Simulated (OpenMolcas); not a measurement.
# Mn²⁺ among point charges: CASSCF and CASPT2 levels and susceptibility, part 2 of 2

Aim: the splitting of the states of Mn²⁺ in the field of 6 point charges, its lowest levels with spin-orbit coupling and its magnetic susceptibility.

OpenMolcas 26.06; ANO-RCC-VDZP, DKH2, active space 5 electrons in 5 orbitals (3d), orbitals: per spin and parity. Surroundings: 6 point charges of -1.43 e arranged as an octahedron (Oh), 2.09 Å from the ion.

**7. CASPT2: IPEA 0.25, imaginary shift 0.1 (closed shells correlated: 3s 3p)**

a.inp

```
>>> COPY JOB001 $Project.JobIph
&CASPT2
Multistate=1 1
Frozen=2 3
IPEA=0.25
Imaginary=0.1
MaxIter=60
WThr=0.0 0.3 0.05
PrWF=0.5
NoMix
>>> COPY JOB002 $Project.JobIph
&CASPT2
Multistate=24 1 2 3 4 5 6 7 8 9 10 11 12 13 14 15 16 17 18 19 20 21 22
23 24
NoMult
Frozen=2 3
IPEA=0.25
Imaginary=0.1
MaxIter=60
WThr=0.0 0.3 0.05
PrWF=0.5
NoMix
>>> COPY JOB003 $Project.JobIph
&CASPT2
Multistate=75 1 2 3 4 5 6 7 8 9 10 11 12 13 14 15 16 17 18 19 20 21 22
23 24 25 26 27 28 29 30 31 32 33 34 35 36 37 38 39 40 41 42 43 44 45 46
47 48 49 50 51 52 53 54 55 56 57 58 59 60 61 62 63 64 65 66 67 68 69 70
71 72 73 74 75
NoMult
Frozen=2 3
IPEA=0.25
Imaginary=0.1
MaxIter=60
WThr=0.0 0.3 0.05
PrWF=0.5
NoMix
```

What it wrote:

```text
Orbital specifications:
      -----------------------

      Symmetry species                           1   2
                                                ag  au
      Frozen orbitals                            2   3
      Inactive orbitals                          1   3
      Active orbitals                            5   0
      Secondary orbitals                         7  13
      Deleted orbitals                           0   0
      Number of basis functions                 15  19
Type of calculation                        SS-CASPT2
      Fock operator                              state-specific
      IPEA shift                                 0.25
      Real shift                                 0.00
      Imaginary shift                            0.10
      The input orbitals will be transformed to quasi-canonical
Reference energy:       -1160.9497684264
      E2 (Non-variational):      -0.3072357946
      Shift correction:          -0.0001313981
      E2 (Variational):          -0.3073671927
      Total energy:           -1161.2571356191
      Residual norm:              0.0000001926
      Reference weight:           0.94733
      Contributions to the CASPT2 correlation energy
      Active & Virtual Only:         -0.0675308321
      One Inactive Excited:          -0.1514119217
      Two Inactive Excited:          -0.0882930408
::    CASPT2 Root  1     Total energy:  -1161.25713562
Orbital specifications:
      -----------------------

      Symmetry species                           1   2
                                                ag  au
      Frozen orbitals                            2   3
      Inactive orbitals                          1   3
      Active orbitals                            5   0
      Secondary orbitals                         7  13
      Deleted orbitals                           0   0
      Number of basis functions                 15  19
Type of calculation                        SS-CASPT2
      Fock operator                              state-specific
      IPEA shift                                 0.25
      Real shift                                 0.00
      Imaginary shift                            0.10
      The input orbitals will be transformed to quasi-canonical
Reference energy:       -1160.8128686857
      E2 (Non-variational):      -0.3219400308
      Shift correction:          -0.0001531413
      E2 (Variational):          -0.3220931720
      Total energy:           -1161.1349618577
      Residual norm:              0.0000002673
      Reference weight:           0.94361
      Contributions to the CASPT2 correlation energy
      Active & Virtual Only:         -0.0752156676
      One Inactive Excited:          -0.1558022054
      Two Inactive Excited:          -0.0909221578
Reference energy:       -1160.8128686857
      E2 (Non-variational):      -0.3227352477
      Shift correction:          -0.0001539566
      E2 (Variational):          -0.3228892042
      Total energy:           -1161.1357578899
      Residual norm:              0.0000002058
      Reference weight:           0.94325
      Contributions to the CASPT2 correlation energy
      Active & Virtual Only:         -0.0755773569
      One Inactive Excited:          -0.1561178838
      Two Inactive Excited:          -0.0910400071
::    CASPT2 Root  1     Total energy:  -1161.13496186
::    CASPT2 Root  2     Total energy:  -1161.13575789
::    CASPT2 Root  3     Total energy:  -1161.13572661
::    CASPT2 Root  4     Total energy:  -1161.12891213
::    CASPT2 Root  5     Total energy:  -1161.12893432
::    CASPT2 Root  6     Total energy:  -1161.12896180
::    CASPT2 Root  7     Total energy:  -1161.12644523
::    CASPT2 Root  8     Total energy:  -1161.12648929
::    CASPT2 Root  9     Total energy:  -1161.12470010
::    CASPT2 Root 10     Total energy:  -1161.09837095
::    CASPT2 Root 11     Total energy:  -1161.09821917
::    CASPT2 Root 12     Total energy:  -1161.09896584
::    CASPT2 Root 13     Total energy:  -1161.10397308
::    CASPT2 Root 14     Total energy:  -1161.10407884
::    CASPT2 Root 15     Total energy:  -1161.10408613
::    CASPT2 Root 16     Total energy:  -1161.09911944
::    CASPT2 Root 17     Total energy:  -1161.09910031
::    CASPT2 Root 18     Total energy:  -1161.04603267
::    CASPT2 Root 19     Total energy:  -1161.04568244
::    CASPT2 Root 20     Total energy:  -1161.04543645
::    CASPT2 Root 21     Total energy:  -1161.03534220
::    CASPT2 Root 22     Total energy:  -1161.03513208
::    CASPT2 Root 23     Total energy:  -1161.03507857
::    CASPT2 Root 24     Total energy:  -1161.03856547
Orbital specifications:
      -----------------------

      Symmetry species                           1   2
                                                ag  au
      Frozen orbitals                            2   3
      Inactive orbitals                          1   3
      Active orbitals                            5   0
      Secondary orbitals                         7  13
      Deleted orbitals                           0   0
      Number of basis functions                 15  19
Type of calculation                        SS-CASPT2
      Fock operator                              state-specific
      IPEA shift                                 0.25
      Real shift                                 0.00
      Imaginary shift                            0.10
      The input orbitals will be transformed to quasi-canonical
Reference energy:       -1160.7541515441
      E2 (Non-variational):      -0.3231341932
      Shift correction:          -0.0001579680
      E2 (Variational):          -0.3232921612
      Total energy:           -1161.0774437053
      Residual norm:              0.0000004447
      Reference weight:           0.94327
      Contributions to the CASPT2 correlation energy
      Active & Virtual Only:         -0.0745647273
      One Inactive Excited:          -0.1624514382
      Two Inactive Excited:          -0.0861180277
Reference energy:       -1160.7541515441
      E2 (Non-variational):      -0.3231052200
      Shift correction:          -0.0001581555
      E2 (Variational):          -0.3232633755
      Total energy:           -1161.0774149196
      Residual norm:              0.0000004469
      Reference weight:           0.94326
      Contributions to the CASPT2 correlation energy
      Active & Virtual Only:         -0.0745864991
      One Inactive Excited:          -0.1624067954
      Two Inactive Excited:          -0.0861119254
::    CASPT2 Root  1     Total energy:  -1161.07744371
::    CASPT2 Root  2     Total energy:  -1161.07741492
::    CASPT2 Root  3     Total energy:  -1161.07720078
::    CASPT2 Root  4     Total energy:  -1161.07498514
::    CASPT2 Root  5     Total energy:  -1161.07133376
::    CASPT2 Root  6     Total energy:  -1161.07138101
::    CASPT2 Root  7     Total energy:  -1161.07128955
::    CASPT2 Root  8     Total energy:  -1161.07161513
::    CASPT2 Root  9     Total energy:  -1161.07187188
::    CASPT2 Root 10     Total energy:  -1161.07186129
::    CASPT2 Root 11     Total energy:  -1161.06861645
::    CASPT2 Root 12     Total energy:  -1161.06854250
::    CASPT2 Root 13     Total energy:  -1161.06462602
::    CASPT2 Root 14     Total energy:  -1161.06384259
::    CASPT2 Root 15     Total energy:  -1161.06394859
::    CASPT2 Root 16     Total energy:  -1161.06394598
::    CASPT2 Root 17     Total energy:  -1161.05967203
::    CASPT2 Root 18     Total energy:  -1161.05973826
::    CASPT2 Root 19     Total energy:  -1161.05204976
::    CASPT2 Root 20     Total energy:  -1161.05198264
::    CASPT2 Root 21     Total energy:  -1161.05205650
::    CASPT2 Root 22     Total energy:  -1161.03979656
::    CASPT2 Root 23     Total energy:  -1161.04279283
::    CASPT2 Root 24     Total energy:  -1161.04284866
::    CASPT2 Root 25     Total energy:  -1161.04240870
::    CASPT2 Root 26     Total energy:  -1161.03212532
::    CASPT2 Root 27     Total energy:  -1161.03215929
::    CASPT2 Root 28     Total energy:  -1161.03207775
::    CASPT2 Root 29     Total energy:  -1161.02837955
::    CASPT2 Root 30     Total energy:  -1161.02826912
```

Time for this run: 7 s (1 thread, shared host).

SS-CASPT2: lowest energy less the reference's lowest, -0.3074 hartree; reference weights 0.933 to 0.947.

Spin-free states, with their symmetry labels:

| state | degeneracy | E (cm-1) | free-ion L (%) |
| --- | --- | --- | --- |
| 6A1 | 1 | 0 | S (100) |
| 4T1 | 3 | 26700 | G (79) |
| 4T2 | 3 | 28137 | G (99) |
| 4E | 2 | 28678 | G (100) |
| 4A1 | 1 | 29066 | G (100) |
| 4T2 | 3 | 33599 | D (96) |
| 4E | 2 | 34683 | D (100) |
| 4T1 | 3 | 34812 | P (79) |
| 2T2 | 3 | 39458 | I (75) |
| 2A2 | 1 | 39977 | I (86) |
| 2T2 | 3 | 40680 | I (91) |
| 2T1 | 3 | 40779 | I (90) |
| 2E | 2 | 41383 | I (97) |
| 2A1 | 1 | 42251 | I (100) |
| 2T2 | 3 | 42408 | D (54) |
| 2E | 2 | 43331 | D (83) |
| 2T1 | 3 | 45016 | F (82) |
| 4T1 | 3 | 46401 | F (99) |
| 2T2 | 3 | 47067 | F (41) |
| 2A2 | 1 | 47700 | F (86) |
| 4A2 | 1 | 47971 | F (100) |
| 4T2 | 3 | 48713 | F (95) |
| 2T1 | 3 | 49385 | H (85) |
| 2E | 2 | 50218 | H (51) |

With spin-orbit coupling:

| E (cm-1) | Degeneracy | Label | 2S+1 | g |
| --- | --- | --- | --- | --- |
| 0 | 6 |  | 6 |  |
| 26670 | 2 | Γ7 | 4 | 2.34 2.34 2.34 |
| 26680 | 4 | Γ8 | 4 |  |
| 26700 | 4 | Γ8 | 4 |  |
| 26730 | 2 | Γ6 | 4 | 2.92 2.92 2.92 |
| 28060 | 2 | Γ7 | 4 | 1.71 1.71 1.71 |
| 28110 | 4 | Γ8 | 4 |  |
| 28170 | 2 | Γ6 | 4 | 3.83 3.83 3.83 |
| 28180 | 4 | Γ8 | 4 |  |
| 28670 | 2 | Γ7 | 4 | 2.10 2.10 2.10 |
| 28680 | 4 | Γ8 | 4 |  |
| 28680 | 2 | Γ6 | 4 | 1.79 1.79 1.79 |
| 29060 | 4 | Γ8 | 4 |  |
| 33390 | 4 | Γ8 | 4 |  |
| 33490 | 2 | Γ6 | 4 | 1.48 1.48 1.48 |
| 33590 | 4 | Γ8 | 4 |  |
| 33720 | 2 | Γ7 | 4 | 3.60 3.60 3.60 |
| 34350 | 2 | Γ7 | 4 | 1.67 1.67 1.67 |
| 34460 | 4 | Γ8 | 4 |  |
| 34600 | 2 | Γ6 | 4 | 0.92 0.92 0.92 |
| 34920 | 4 | Γ8 | 4 |  |
| 34940 | 2 | Γ6 | 4 | 1.77 1.77 1.77 |
| 35100 | 4 | Γ8 | 4 |  |
| 35150 | 2 | Γ7 | 4 | 2.54 2.54 2.54 |

Powder χT (cm³ K/mol): 4.39 at 2 K, 4.39 at 5 K, 4.39 at 10 K, 4.39 at 20 K, 4.39 at 50 K, 4.39 at 100 K, 4.39 at 150 K, 4.39 at 200 K, 4.39 at 250 K, 4.39 at 300 K.

A ligand-field fit to the states below 45000 cm-1 gives 10Dq = 2762 cm-1, B = 969 cm-1 and C = 3666 cm-1 (C/B = 3.78), with a deviation of 911 cm-1.

**8. The methods side by side**

A. CASSCF
B. SS-CASPT2, IPEA 0.25, imaginary shift 0.1 (closed shells correlated: 3s 3p)

| method | ground state | first gap with spin-orbit (cm-1) | χT at 300 K |
| --- | --- | --- | --- |
| A | 6A1 | 30014.7 | 4.39 |
| B | 6A1 | 26666.3 | 4.39 |

**9. Results**

The summary covers parts 1 to 2.

```
                 quantity                                                                        value
                   method  SS-CASPT2, IPEA 0.25, imaginary shift 0.1 (closed shells correlated: 3s 3p)
   spin-free ground state                                              6A1, 1-fold in its orbital part
             lowest level                                                                       6-fold
               next level                                                                 26666.3 cm⁻¹
              χT at 300 K                                                               4.39 cm³ K/mol
effective moment at 300 K                                                                      5.92 μB
```

Cost by method:

| method | time of its own steps | time with the reference |
| --- | --- | --- |
| A. CASSCF | 26 s | 26 s |
| B. SS-CASPT2, IPEA 0.25, imaginary shift 0.1, +3s 3p | 7 s | 33 s |

Times are of one thread on a shared host.

The spin-free ground state (6A1) comes to 100 % from free-ion S terms and keeps the highest spin of the shell. χT at 300 K is 4.39, against 4.39 cm³ K/mol for the spin alone, as a half-filled shell (L = 0) has no orbital moment. An active space of the d shell alone favours high spin; real ions in strong fields can be low spin. A ligand-field fit to the states below 45000 cm-1 gives 10Dq = 2762 cm-1, B = 969 cm-1 and C = 3666 cm-1 (C/B = 3.78), with a deviation of 911 cm-1. CASPT2 does not keep the components of a term degenerate, and the means are used. The field of point charges can differ much from that of real complexes. With metal d orbitals alone active, the gaps between spin states are rough; where two lie within a few thousand cm-1, their order is open. Point charges carry no covalency, so the field is a model and not that of real ligands.

Cost: of two timed runs behind this, the shorter took 7 s of wall time and the longer 26 s, on one thread (processor not recorded). Launch command: `OMP_NUM_THREADS=1 MOLCAS_MEM=1689 MOLCAS_PROJECT=a pymolcas a.inp > a.log`.
